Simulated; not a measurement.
# GeH₅ (doublet): one geometry, many settings at distance H1–H2 along a hydrogen transfer = 0.693 Å

What do other methods and options give for GeH₅ (doublet) at this geometry, and how long do they take?

Method: the settings change from run to run; program: unnamed code, Gaussian basis.

5 further runs of the same task are left out: 5 that didn't finish.

### 1 What is computed

The geometry derives from fragments relaxed apart (PBE0/def2-TZVP) and kept rigid, so it is no stationary point. A hydrogen atom is moved between rigid fragments. No spin-orbit coupling is included. The filled d shell of Ge may be among the frozen orbitals whatever the setting's name suggests; the logs give the count.

6 atoms, charge 0, spin multiplicity 2.

Atoms are counted from 1 here; the program's logs count them from 0.

Bond lengths: H1–H2 0.693 Å, Ge3–H4 1.539 Å, Ge3–H5 1.539 Å, Ge3–H6 1.539 Å. Angles: H4–Ge3–H5 111.2°, H4–Ge3–H6 111.2°, H5–Ge3–H6 111.2°.

### 2 MP2 on UHF/STO-3G

in.yaml

```yaml
crystal:
  periodic: [false, false, false]
  atoms:
    - {symbol: H, position_ang: [-2.837367, 0.000000, -0.000001]}
    - {symbol: H, position_ang: [-2.144367, 0.000000, -0.000001]}
    - {symbol: Ge, position_ang: [0.047633, 0.000000, 0.000000]}
    - {symbol: H, position_ang: [0.516302, -1.465915, 0.000000]}
    - {symbol: H, position_ang: [0.516302, 0.732957, -1.269519]}
    - {symbol: H, position_ang: [0.516301, 0.732957, 1.269520]}
basis:
  gaussian: {orbitals: STO-3G}
magnetization: {spin_polarized: true, initial_magnetization: 1}
correlation: {method: mp2, electrons: valence}
```

Run with:

```sh
$ dft run in.yaml --threads 1 --pin off --events-out ev --progress --plain --max-ram 2393MiB
```

Log:

```text
Functional definition: HF
  name "HF"
  cite "Fock, Z. Phys. 61, 126 (1930) doi:10.1007/BF01340294"
  parent pbe
  exchange = exact_x
  correlation = 0
240 factors; integrals over basis functions are off by at most 3.0e-5 eV
mean field evaluation 1: about -55906.6328 eV, gradient 5.1e0 eV
mean field evaluation 2: about -55906.6383 eV, gradient 5.0e0 eV
mean field evaluation 4: about -55907.0186 eV, gradient 5.0e-1 eV
mean field evaluation 8: about -55907.0265 eV, gradient 6.4e-3 eV
mean field -55907.02648131 eV, -2054.5453280447 hartree, gradient 2.0e-6 eV, S^2 0.755105; 0 other end points of the search recorded, 0 dependent functions left out
9 core orbitals not correlated: weight in the atoms' cores, before any rotation towards them, 1.000 or more for the frozen orbitals, at most 0.000 for the correlated occupied ones
reference -55907.02648131 eV, -2054.5453280447 hartree; 10, 9 occupied and 4, 5 virtual orbitals, 240 factors
second order -1.25459595 eV of doubles, -0.00000000 eV of singles
Total energy: -55908.28107727 eV, -2054.5914335955 hartree
```

It took 0.21 s on 1 thread of Arm Neoverse N1, shared host.

From the report: ⟨S²⟩ of the determinant 0.755 (pure doublet: 0.75).

### 3 CCSDT/6-31G

Edit in.yaml of step 2 so:

```diff
@@ -10,4 +10,6 @@
 basis:
-  gaussian: {orbitals: STO-3G}
-magnetization: {spin_polarized: true, initial_magnetization: 1}
-correlation: {method: mp2, electrons: valence}
+  gaussian: {orbitals: 6-31G}
+magnetization: {spin_polarized: false, initial_magnetization: 1}
+hamiltonian: {xc: {name: PBE0}}
+correlation: {method: ccsdt, electrons: outside_noble_gas}
+accuracy: high
```

The command is unchanged.

Log, shortened:

```text
Functional definition: PBE0
  name "PBE0"
  cite "Adamo & Barone, J. Chem. Phys. 110, 6158 (1999) doi:10.1063/1.478522"
  cite "Perdew, Burke & Ernzerhof, Phys. Rev. Lett. 77, 3865 (1996) doi:10.1103/PhysRevLett.77.3865"
  parent pbe
[...]
718 factors; integrals over basis functions are off by at most 4.6e-9 eV
[...]
mean field -56579.87064713 eV, -2079.2718950682 hartree, gradient 4.1e-8 eV, S^2 0.750000; 0 other end points of the search recorded, 0 dependent functions left out
14 core orbitals not correlated: weight in the atoms' cores, before any rotation towards them, 0.998 or more for the frozen orbitals, at most 0.001 for the correlated occupied ones
reference -56540.04920366 eV, -2077.8084840125 hartree; 5, 4 occupied and 20, 21 virtual orbitals, 718 factors
second order -1.92178115 eV of doubles, -0.15670933 eV of singles
cycle   1  -2.53845222 eV  change   -4.7e-1 eV  update   5.5e-2
[...]
cycle  20  -2.79758920 eV  change   9.0e-12 eV  update  7.2e-10
Total energy: -56542.84679285 eV, -2077.9112935192 hartree
```

Wall time 9.5 s (1 thread of Arm Neoverse N1, shared host).

From the report: correlation -2.7976 eV; T1 0.019; largest double amplitude 0.04. The orbitals are Kohn-Sham ones, so correlation energy and T1 don't compare with those on Hartree-Fock orbitals.

### 4 BCCD(T) on UHF/STO-3G

Edit in.yaml of step 3 so:

```diff
@@ -10,6 +10,5 @@
 basis:
-  gaussian: {orbitals: 6-31G}
-magnetization: {spin_polarized: false, initial_magnetization: 1}
-hamiltonian: {xc: {name: PBE0}}
-correlation: {method: ccsdt, electrons: outside_noble_gas}
-accuracy: high
+  gaussian: {orbitals: STO-3G}
+magnetization: {spin_polarized: true, initial_magnetization: 1}
+correlation: {method: bccd_t, electrons: all}
+scf: {lower_state_search: off}
```

The command is unchanged.

Log, shortened:

```text
Functional definition: HF
  name "HF"
  cite "Fock, Z. Phys. 61, 126 (1930) doi:10.1007/BF01340294"
  parent pbe
[...]
240 factors; integrals over basis functions are off by at most 3.0e-5 eV
[...]
mean field -55907.02648131 eV, -2054.5453280447 hartree, gradient 2.0e-6 eV, S^2 0.755105; 0 other end points of the search recorded, 0 dependent functions left out
reference -55907.02648131 eV, -2054.5453280447 hartree; 19, 18 occupied and 4, 5 virtual orbitals, 240 factors
second order -1.28599029 eV of doubles, -0.00000000 eV of singles
cycle   1  -1.70267885 eV  change   -4.2e-1 eV  update   5.4e-2
[...]
cycle   8  -1.95044161 eV  change   -1.6e-5 eV  update   2.6e-5
perturbative correction -0.01363949 eV, -0.0005012422 hartree
Total energy: -55908.99056242 eV, -2054.6175066939 hartree
Checks for a lower state left out: stability, starts, cluster_reference, orbital_swaps, neighbouring_geometries, increment
```

It took 0.93 s on 1 thread of Arm Neoverse N1, shared host.

From the report: ⟨S²⟩ of the determinant 0.755 (pure doublet: 0.75); correlation -1.9641 eV; largest double amplitude 0.06.

### 5 CCSD/cc-pVDZ

Edit in.yaml of step 4 so:

```diff
@@ -10,5 +10,5 @@
 basis:
-  gaussian: {orbitals: STO-3G}
-magnetization: {spin_polarized: true, initial_magnetization: 1}
-correlation: {method: bccd_t, electrons: all}
-scf: {lower_state_search: off}
+  gaussian: {orbitals: cc-pVDZ}
+magnetization: {spin_polarized: false, initial_magnetization: 1}
+hamiltonian: {xc: {name: PBE}}
+correlation: {method: ccsd, electrons: outside_noble_gas}
```

The command is unchanged.

Log, shortened:

```text
Functional definition: PBE
  name "PBE"
  cite "Perdew, Burke & Ernzerhof, Phys. Rev. Lett. 77, 3865 (1996) doi:10.1103/PhysRevLett.77.3865"
  parent pbe
[...]
539 factors; integrals over basis functions are off by at most 9.6e-4 eV
[...]
mean field -56587.01744416 eV, -2079.5345350149 hartree, gradient 6.3e-6 eV, S^2 0.750000; 0 other end points of the search recorded, 0 dependent functions left out
14 core orbitals not correlated: weight in the atoms' cores, before any rotation towards them, 0.999 or more for the frozen orbitals, at most 0.000 for the correlated occupied ones
reference -56548.43935996 eV, -2078.1168165695 hartree; 5, 4 occupied and 33, 34 virtual orbitals, 539 factors
second order -3.46898767 eV of doubles, -0.28248985 eV of singles
cycle   1  -4.35988384 eV  change   -6.1e-1 eV  update   5.3e-2
[...]
cycle   9  -4.57791915 eV  change    6.3e-6 eV  update   6.8e-6
Total energy: -56553.01727911 eV, -2078.2850519953 hartree
```

Run time: 3.3 s. Hardware: 1 thread of Arm Neoverse N1, shared host.

From the report: correlation -4.5779 eV; T1 0.026; largest double amplitude 0.03. The orbitals are Kohn-Sham ones, so correlation energy and T1 don't compare with those on Hartree-Fock orbitals.

### 6 MP2 on ROHF/cc-pVDZ

Edit in.yaml of step 5 so:

```diff
@@ -12,3 +12,3 @@
 magnetization: {spin_polarized: false, initial_magnetization: 1}
-hamiltonian: {xc: {name: PBE}}
-correlation: {method: ccsd, electrons: outside_noble_gas}
+correlation: {method: mp2, electrons: outside_noble_gas}
+accuracy: high
```

Launched as before.

Log:

```text
Functional definition: HF
  name "HF"
  cite "Fock, Z. Phys. 61, 126 (1930) doi:10.1007/BF01340294"
  parent pbe
  exchange = exact_x
  correlation = 0
1102 factors; integrals over basis functions are off by at most 4.8e-9 eV
mean field evaluation 1: about -56548.3858 eV, gradient 9.3e0 eV
mean field evaluation 2: about -56548.3924 eV, gradient 9.3e0 eV
mean field evaluation 4: about -56549.0435 eV, gradient 5.5e-1 eV
mean field evaluation 8: about -56549.0461 eV, gradient 1.0e-5 eV
mean field -56549.04613422 eV, -2078.1391151124 hartree, gradient 1.4e-8 eV, S^2 0.750000; 0 other end points of the search recorded, 0 dependent functions left out
mean field evaluation 16: about -56548.4046 eV, gradient 7.5e0 eV
14 core orbitals not correlated: weight in the atoms' cores, before any rotation towards them, 0.999 or more for the frozen orbitals, at most 0.000 for the correlated occupied ones
reference -56549.04613422 eV, -2078.1391151124 hartree; 5, 4 occupied and 33, 34 virtual orbitals, 1102 factors
second order -3.30606747 eV of doubles, -0.03498404 eV of singles
Total energy: -56552.38718574 eV, -2078.2618964911 hartree
```

Wall time 2.4 s (1 thread of Arm Neoverse N1, shared host).

### 7 CCSD on ROHF/6-31G*

Edit in.yaml of step 6 so:

```diff
@@ -10,5 +10,5 @@
 basis:
-  gaussian: {orbitals: cc-pVDZ}
+  gaussian: {orbitals: "6-31G*"}
 magnetization: {spin_polarized: false, initial_magnetization: 1}
-correlation: {method: mp2, electrons: outside_noble_gas}
+correlation: {method: ccsd, electrons: all}
 accuracy: high
```

The command is unchanged.

Log, shortened:

```text
Functional definition: HF
  name "HF"
  cite "Fock, Z. Phys. 61, 126 (1930) doi:10.1007/BF01340294"
  parent pbe
[...]
866 factors; integrals over basis functions are off by at most 3.7e-9 eV
[...]
mean field -56541.92564082 eV, -2077.8774418065 hartree, gradient 1.7e-8 eV, S^2 0.750000; 0 other end points of the search recorded, 0 dependent functions left out
reference -56541.92564082 eV, -2077.8774418065 hartree; 19, 18 occupied and 26, 27 virtual orbitals, 866 factors
second order -8.70467345 eV of doubles, -0.03788312 eV of singles
cycle   1  -8.39184050 eV  change    3.5e-1 eV  update   7.8e-2
[...]
cycle  20  -8.85840170 eV  change    2.7e-9 eV  update   2.0e-9
Total energy: -56550.78404252 eV, -2078.2029820645 hartree
```

Wall time 9 s (1 thread of Arm Neoverse N1, shared host).

From the report: correlation -8.8584 eV; T1 0.010; largest double amplitude 0.03.

### 8 CASSCF(3,3)/cc-pVDZ

Edit in.yaml of step 7 so:

```diff
@@ -10,5 +10,5 @@
 basis:
-  gaussian: {orbitals: "6-31G*"}
+  gaussian: {orbitals: cc-pVDZ}
 magnetization: {spin_polarized: false, initial_magnetization: 1}
-correlation: {method: ccsd, electrons: all}
-accuracy: high
+correlation: {active_space: {window: {electrons: 3, orbitals: 3}}}
+output: {forces: true}
```

The command is unchanged.

Log, shortened:

```text
Functional definition: HF
  name "HF"
  cite "Fock, Z. Phys. 61, 126 (1930) doi:10.1007/BF01340294"
  parent pbe
[...]
539 factors; integrals over basis functions are off by at most 9.6e-4 eV
[...]
mean field -56549.04603944 eV, -2078.1391116295 hartree, gradient 1.7e-6 eV, S^2 0.750000; 0 other end points of the search recorded, 0 dependent functions left out
reference -56549.04603944 eV, -2078.1391116295 hartree; 19, 18 occupied and 33, 34 virtual orbitals, 539 factors
state -56549.49811608 eV, -2078.1557251395 hartree
[...]
Total energy: -56549.49811608 eV, -2078.1557251395 hartree
Atom 0 at    -2.837367     0.000000    -0.000001 Å, force    -3.909651     0.000000    -0.000002 eV/Å
Atom 1 at    -2.144367     0.000000    -0.000001 Å, force     2.706225    -0.000000     0.000001 eV/Å
Atom 2 at     0.047633     0.000000     0.000000 Å, force     1.015499    -0.000010     0.000000 eV/Å
Atom 3 at     0.516302    -1.465915     0.000000 Å, force     0.062640     0.031864     0.000000 eV/Å
Atom 4 at     0.516302     0.732957    -1.269519 Å, force     0.062643    -0.015927     0.027589 eV/Å
Atom 5 at     0.516301     0.732957     1.269520 Å, force     0.062643    -0.015927    -0.027589 eV/Å
Dipole moment:    -0.077273     0.000000    -0.000000 e Å
```

It took 3.3 s on 1 thread of Arm Neoverse N1, shared host.

From the report: 9 determinants; active occupations 1.98, 1.00, 0.02.

### 9 CISD/cc-pVDZ

Edit in.yaml of step 8 so:

```diff
@@ -12,3 +12,3 @@
 magnetization: {spin_polarized: false, initial_magnetization: 1}
-correlation: {active_space: {window: {electrons: 3, orbitals: 3}}}
+correlation: {active_space: {ras: {orbitals: [9, 1, 33], electrons: 19, max_holes: 2, max_particles: 2}, fixed_orbitals: true}}
 output: {forces: true}
```

The command is unchanged.

Log, shortened:

```text
Functional definition: HF
  name "HF"
  cite "Fock, Z. Phys. 61, 126 (1930) doi:10.1007/BF01340294"
  parent pbe
[...]
539 factors; integrals over basis functions are off by at most 9.6e-4 eV
[...]
mean field -56549.04603944 eV, -2078.1391116295 hartree, gradient 1.7e-6 eV, S^2 0.750000; 0 other end points of the search recorded, 0 dependent functions left out
reference -56549.04603944 eV, -2078.1391116295 hartree; 19, 18 occupied and 33, 34 virtual orbitals, 539 factors
state -56553.55525033 eV, -2078.3048220732 hartree
[...]
Total energy: -56553.55525033 eV, -2078.3048220732 hartree
Atom 0 at    -2.837367     0.000000    -0.000001 Å, force    -3.574866     0.000000    -0.000002 eV/Å
Atom 1 at    -2.144367     0.000000    -0.000001 Å, force     2.627750    -0.000000     0.000001 eV/Å
Atom 2 at     0.047633     0.000000     0.000000 Å, force     0.855213    -0.000009     0.000000 eV/Å
Atom 3 at     0.516302    -1.465915     0.000000 Å, force     0.030632     0.035381     0.000000 eV/Å
Atom 4 at     0.516302     0.732957    -1.269519 Å, force     0.030635    -0.017686     0.030635 eV/Å
Atom 5 at     0.516301     0.732957     1.269520 Å, force     0.030635    -0.017686    -0.030635 eV/Å
Dipole moment:    -0.068100     0.000000    -0.000000 e Å
```

Wall time 24 s (1 thread of Arm Neoverse N1, shared host).

From the report: 114,869 determinants.

### 10 All runs side by side

Where basis and cores are those of an earlier UCCSDT(Q)/cc-pVDZ run (-56553.3888 eV), and the state is the same kind, the miss against it is given.

```csv
level,correlated,functions,energy (eV),from UCCSDT(Q) (meV),time
MP2 on UHF/STO-3G,valence,23,-55908.2811,,0.21 s
CCSDT/6-31G (on PBE0 orbitals),outside noble gas,39,-56542.8468,,9.5 s
BCCD(T) on UHF/STO-3G,all,23,-55908.9906,,0.93 s
CCSD/cc-pVDZ (on PBE orbitals),outside noble gas,52,-56553.0173,371.6,3.3 s
MP2 on ROHF/cc-pVDZ,outside noble gas,52,-56552.3872,1001.6,2.4 s
CCSD on ROHF/6-31G*,all,45,-56550.7840,,9 s
"CASSCF(3,3)/cc-pVDZ",,52,-56549.4981,3890.7,3.3 s
CISD/cc-pVDZ,valence,52,-56553.5553,,24 s
```

### 11 What came out

| quantity | value |
| --- | --- |
| runs | 8 |
| quickest | MP2 on UHF/STO-3G, 0.21 s |
| slowest | CISD/cc-pVDZ, 24 s |

Total energies in different bases, with other cores or another treatment of relativity can't be set against each other. CISD/cc-pVDZ took 114 times as long as MP2 on UHF/STO-3G; the jobs differ in more than the method. Among the correlated runs with a miss given, it spans +372 to +1002 meV. Hartree-Fock, CASSCF and CASCI lack dynamic correlation by design. Cores frozen from Kohn-Sham orbitals shift the total energy.
